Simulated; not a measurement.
# Ir3Rh2: reference runs

Aim: a first look at Ir3Rh2 with PBE, on the cell as given.

Everything below comes from runs of the program. Logs are shortened: lines on timing, memory, paths and dates and some standing lists are left out, and cuts for length are marked.

**1. The cell of the first run**

The cell holds a slab with vacuum, 5 atoms: a = 2.709 Å, b = 2.709 Å, c = 23.836 Å, α = 90.00°, β = 90.00°, γ = 120.00°.

**2. Single point, PBE (the (0 0 1) slab of IrRh, cut from the database cell, not relaxed)**

Input file input.yaml:

```yaml
crystal:
  lattice:
    - [2.7088501708, 0.0, 0.0]
    - [-1.3544250854, 2.345933063, 0.0]
    - [0.0, 0.0, 23.8359824048]
  atoms:
    - { symbol: Ir, position: [0.6666666667, 0.3333333333, 0.3146503413] }
    - { symbol: Rh, position: [0.0, 0.0, 0.4073251707] }
    - { symbol: Ir, position: [0.3333333333, 0.6666666667, 0.5] }
    - { symbol: Rh, position: [0.6666666666, 0.3333333333, 0.5926748293] }
    - { symbol: Ir, position: [0.0, 0.0, 0.6853496587] }
hamiltonian:
  xc: pbe
  pseudopotentials: { kind: paw }
kpoints:
  mp_grid: { grid: [11, 11, 1] }
scf:
  occupations: { method: fermi_dirac, width: 0.05 }
output:
  forces: true
  eigenvalues: true
efield:
  axis: 3
  dipole_correction: true
  ramp_width: 0.04
```

Potentials or basis: built-in PAW.

Started as:

```console
$ dft run input.yaml --threads 4 --pin off --max-ram 11264MiB --backend cpu --events-out ev --progress --plain --runs-dir out
```

Standard output:

```text
Warning: RAYON_NUM_THREADS=4 ignored (pool sized by the plan → 4); use --threads N
Engine: dft, aarch64-unknown-linux-gnu
Pseudopotentials: kind: paw
Pseudopotential: Ir, paw, valence charge 17, recommended cutoff 420 eV (normal), Ir.paw
Pseudopotential: Rh, paw, valence charge 17, recommended cutoff 420 eV (normal), Rh.paw
Functional definition: PBE
  parameter kappa = 0.804
  parameter beta = 0.06672455060314922
  exchange = pbe_x(kappa = kappa, mu = beta*pi^2/3)
  correlation = pbe_c(beta = beta)
Crystal: 5 atoms, lattice volume = 151.472 Å³
Basis set: ecut = 420 eV, 2989 PW (Γ), exchange–correlation on 40×40×320 points (8 copies of the dense FFT grid, shifted against one another)
Bands: 51, of which v1, the nominal top of the filled ones, is band 43 counted from 1 (42 counted from 0)
Symmetry: 6 space group operations
k-points: 16 of 121 (time reversal used)
Non-local potential: Ir, projectors of the file, l = 0: 3, l = 1: 2, l = 2: 2, l = 3: 1
Non-local potential: Rh, projectors of the file, l = 0: 3, l = 1: 2, l = 2: 2, l = 3: 1
PAW form: soft (Blöchl's): semilocal exchange-correlation on the pseudo side does not see the compensation charge
PAW one-centre angular grid: Ir, 590 points (default); XC on 64 Gauss nodes
PAW one-centre angular grid: Rh, 590 points (default); XC on 64 Gauss nodes
Initial density: superposition of atomic densities (neutral atoms: chi_scale 0, normalization atom), corrected by the library's trained network
Initial wavefunctions: pseudopotential atomic-orbital guess
Functional: x = pbe(κ = 0.804, μ = 0.2195149727645171), c = pbe(β = 0.06672455060314922)
SCF iter   1: F=—  HF=-48610.094464 eV  |F-HF|=—  |Δ(HF+E_count)|=         —  Δρ=8.00e-3  dr2=8.26e-1  ethr=1.77e-3  p=0.000 e·Å  D=4.10e-13 V/Å  ΔV_dip=-0.00 eV  dr2_dipole=9.99e-7  V_vac-E_F(+/−)=5.40/5.40 eV  ⟨swp⟩=8.8  Hψ=3718  notcnv=0  defer=3
efield: sawtooth ramp at fractional position 0.9800 (placed from the atoms, in the widest stretch of the axis that holds none; the zero of the levels goes with the place), width 0.0400; the density the first Hamiltonian is built on has a dipole p = 0.000 e·Å; the dipole correction subtracts the counter field D = 4.10e-13 V/Å, which shifts the + side's vacuum level by -0.00 eV against the − side's; the planar-averaged density in the ramp window peaks in size at 6.6e-5 e/Å³
preconditioner: auto → LDOS  [metal: Δε(μ)=0.048 eV  Ē_g=5.956 eV  σ=0.050 eV  W_gap=0.24  n_scr=18 (ndim 8)  ℏωp=20.2 eV  f_vac=0.483  D(μ)=6.39/eV (n_scr^D=50)  β→1.0]
SCF iter   2: F=—  HF=-48610.082267 eV  |F-HF|=—  |Δ(HF+E_count)|=   1.22e-2  Δρ=3.60e-3  dr2=1.20e-1  ethr=9.72e-4  p=-0.000 e·Å  D=-7.85e-6 V/Å  ΔV_dip=0.00 eV  dr2_dipole=2.12e-7  V_vac-E_F(+/−)=5.49/5.49 eV  ⟨swp⟩=1.9  Hψ=1018  notcnv=0  defer=10
SCF iter   3: F=—  HF=-48610.075666 eV  |F-HF|=—  |Δ(HF+E_count)|=   6.60e-3  Δρ=1.12e-3  dr2=5.70e-3  ethr=1.42e-4  p=-0.000 e·Å  D=-1.96e-5 V/Å  ΔV_dip=0.00 eV  dr2_dipole=1.23e-6  V_vac-E_F(+/−)=5.54/5.54 eV  ⟨swp⟩=2.0  Hψ=1241  notcnv=0  defer=10
SCF iter   4: F=—  HF=-48610.074581 eV  |F-HF|=—  |Δ(HF+E_count)|=   1.09e-3  Δρ=2.14e-4  dr2=7.92e-5  ethr=6.70e-6  p=0.000 e·Å  D=1.06e-5 V/Å  ΔV_dip=-0.00 eV  dr2_dipole=2.56e-7  V_vac-E_F(+/−)=5.53/5.53 eV  ⟨swp⟩=2.7  Hψ=1313  notcnv=0  defer=10
SCF iter   5: F=—  HF=-48610.074587 eV  |F-HF|=—  |Δ(HF+E_count)|=   6.26e-6  Δρ=6.21e-5  dr2=7.33e-6  ethr=9.32e-8  p=-0.000 e·Å  D=-7.90e-6 V/Å  ΔV_dip=0.00 eV  dr2_dipole=2.80e-8  V_vac-E_F(+/−)=5.53/5.53 eV  ⟨swp⟩=2.7  Hψ=1496  notcnv=0  defer=10
SCF iter   6: F=—  HF=-48610.074592 eV  |F-HF|=—  |Δ(HF+E_count)|=   4.94e-6  Δρ=1.83e-5  dr2=2.11e-6  ethr=8.63e-9  p=0.000 e·Å  D=6.70e-6 V/Å  ΔV_dip=-0.00 eV  dr2_dipole=3.97e-8  V_vac-E_F(+/−)=5.53/5.53 eV  ⟨swp⟩=2.1  Hψ=1221  notcnv=0  defer=10
SCF iter   7: F=—  HF=-48610.074592 eV  |F-HF|=—  |Δ(HF+E_count)|=   5.46e-7  Δρ=8.66e-6  dr2=3.86e-7  ethr=2.48e-9  p=-0.000 e·Å  D=-3.97e-6 V/Å  ΔV_dip=0.00 eV  dr2_dipole=5.89e-9  V_vac-E_F(+/−)=5.53/5.53 eV  ⟨swp⟩=2.2  Hψ=1197  notcnv=0  defer=10
SCF iter   8: F=-48610.074592 eV  HF=-48610.074593 eV  |F-HF|=2.74e-8  |Δ(HF+E_count)|=   3.11e-8  Δρ=4.13e-6  dr2=6.92e-8  ethr=1.18e-10  p=0.000 e·Å  D=7.42e-7 V/Å  ΔV_dip=-0.00 eV  dr2_dipole=5.54e-11  V_vac-E_F(+/−)=5.53/5.53 eV  ⟨swp⟩=11.1  Hψ=3589  notcnv=0
SCF 1 converged in 8 iterations: F = -48610.074592 eV  dr2 = 6.92e-8
SCF converged after 8 iterations
Free energy (F): -48610.074592 eV
Harris-Foulkes:  -48610.074593 eV  (|F-HF|=2.74e-8)
Internal energy: -48610.021104 eV  (E = F + TS)
E sigma→0 (E₀):  -48610.047848 eV
Entropy (-TS):   -0.053489 eV (-10.698 meV/atom)
Fermi energy:    8.261832 eV
Dipole field:    D = 0.000012 V/Å  (p = 0.000010 e·Å, saw-weighted, corrected)
Work function:   Φ+ = 5.5321 eV   Φ− = 5.5324 eV
Levels:          The Fermi level and band energies are counted from a zero that moves with the ramp; work functions are not
--- Per-component energies (eV) ---
  E_band       = -1763.584502
  E_kinetic    = 3008.481094
  E_local      = -126761.353144  (includes V_loc(G=0)·N_el)
  E_nonlocal   = 928.378368
  E_hartree    = 61875.513829
  E_xc         = -1244.008553
  E_vxc        = -1452.344131  (∫ρ·V_xc dr)
  E_paw        = -34843.908679  (= ΣΔE_a)
  E_vpaw       = -1237.725651  (= ΣTr[D̂ρ^β])
  E_aug_tail   = 0.001892  (compensation charges beyond the density's cutoff)
  E_efield     = 0.000000  (sawtooth field / dipole correction)
  E_vefield    = 0.000000  (∫n·V_field dr)
  E_ewald      = 48426.874090
  E_smearing   = -0.053489  (= −TS)
  E_closure    = -0.000000  (closes the sum)
  Σ components = -48610.074592   (vs F -48610.074592, Δ=0.00e0)
--- Forces (eV/Å), atoms counted from 1 ---
  atom   1  Ir     0.00000000     0.00000000     0.16078365
  atom   2  Rh    -0.00000000     0.00000000    -0.25135950
  atom   3  Ir     0.00000000     0.00000000     0.00005646
  atom   4  Rh     0.00000000    -0.00000000     0.25133468
  atom   5  Ir    -0.00000000     0.00000000    -0.16072673
  max |Σ_I F_I| component: 8.86e-5 eV/Å
--- Band table (eV; the first three rows and the last of 16) ---
  k-point 0: bands = ["-84.4491", "-83.9068", "-83.9068", "-70.6412", "-70.6411", "-41.3341", "-41.0186", "-41.0186", "-40.6945", "-40.6937", "-40.5045", "-40.5045", "-40.5045", "-40.5045", "-38.5909", "-38.5617", "-38.2106", "-38.2106", "-38.2099", "-38.2099", "-1.1595", "-0.0491", "0.2324", "1.6366", "1.9163", "4.6468", "4.7337", "4.7337", "4.7741", "5.0737", "5.1456", "5.1456", "5.3226", "5.3226", "5.4838", "5.4838", "5.4950", "5.4950", "6.1800", "7.1795", "7.1795", "7.2283", "7.2283", "7.9862", "7.9862", "8.1070", "8.6591", "8.6591", "8.7578", "8.9972", "8.9972"]
  k-point 1: bands = ["-84.4456", "-83.9032", "-83.9032", "-70.6358", "-70.6357", "-41.3263", "-41.0693", "-41.0306", "-40.6873", "-40.6867", "-40.5545", "-40.5545", "-40.5164", "-40.5164", "-38.5850", "-38.5587", "-38.2519", "-38.2516", "-38.2206", "-38.2199", "-0.8393", "0.2702", "0.5646", "1.8888", "2.1752", "4.3506", "4.4332", "4.6720", "4.9665", "5.0297", "5.0888", "5.1932", "5.3035", "5.3378", "5.5355", "5.5461", "5.6894", "5.7391", "5.7737", "6.8758", "6.9363", "7.2541", "7.3095", "7.3186", "7.5466", "7.9983", "8.5606", "8.6477", "9.0034", "9.7381", "10.5485"]
  k-point 2: bands = ["-84.4359", "-83.8936", "-83.8936", "-70.6213", "-70.6212", "-41.3056", "-41.2037", "-41.0628", "-40.6891", "-40.6890", "-40.6662", "-40.6660", "-40.5484", "-40.5484", "-38.5697", "-38.5506", "-38.3633", "-38.3610", "-38.2475", "-38.2465", "0.0160", "1.0862", "1.4000", "2.4647", "2.7866", "3.7050", "3.9932", "4.2211", "4.5630", "4.8499", "5.0897", "5.1374", "5.2987", "5.4463", "5.7123", "5.7647", "6.0849", "6.1601", "6.1670", "6.4472", "6.5689", "6.9157", "6.9808", "7.3793", "7.7689", "7.9919", "8.6148", "9.0270", "9.4688", "11.0577", "12.2918"]
  k-point 15: bands = ["-84.3988", "-83.8566", "-83.8566", "-70.5651", "-70.5650", "-41.5077", "-41.3888", "-41.2257", "-40.9887", "-40.9887", "-40.8710", "-40.8710", "-40.5932", "-40.5932", "-38.6174", "-38.6110", "-38.5201", "-38.5170", "-38.5152", "-38.5127", "2.5297", "2.8040", "3.0659", "3.1870", "3.2832", "3.6366", "3.6616", "4.0494", "4.1269", "4.4037", "4.7581", "4.9987", "5.3026", "5.4668", "5.7710", "5.8304", "6.4486", "6.8327", "7.1660", "7.3492", "8.2100", "8.3344", "8.5610", "8.7357", "8.8487", "13.6347", "13.8398", "14.6194", "14.8662", "15.3027", "15.6427"]
```

It took 2.9 s on 4 threads of Arm Neoverse V1, shared host; peak memory 0.48 GiB.

What came out:

| Quantity | Value |
| --- | --- |
| Free energy | -48610.0746 eV |
| Largest force | 0.251 eV/Å |
| Band gap on the k mesh | none (metal or under the smearing width) |
| Work function of the upper face | 5.53 eV |
| Work function of the lower face | 5.53 eV |
| Dipole across the slab | 0.000 e·Å |

Forces in eV/Å, atoms in the order of the input:
```
Ir   0.000  0.000  0.161
Rh   0.000  0.000 -0.251
Ir   0.000  0.000  0.000
Rh   0.000  0.000  0.251
Ir   0.000  0.000 -0.161
```

Levels at points of the mesh, in eV from the Fermi level:
```
           k point  band 39  band 40  band 41  band 42  band 43  band 44  band 45  band 46
(0.00, 0.00, 0.00)    -2.08    -1.08    -1.08    -1.03    -1.03    -0.28    -0.28    -0.15
```
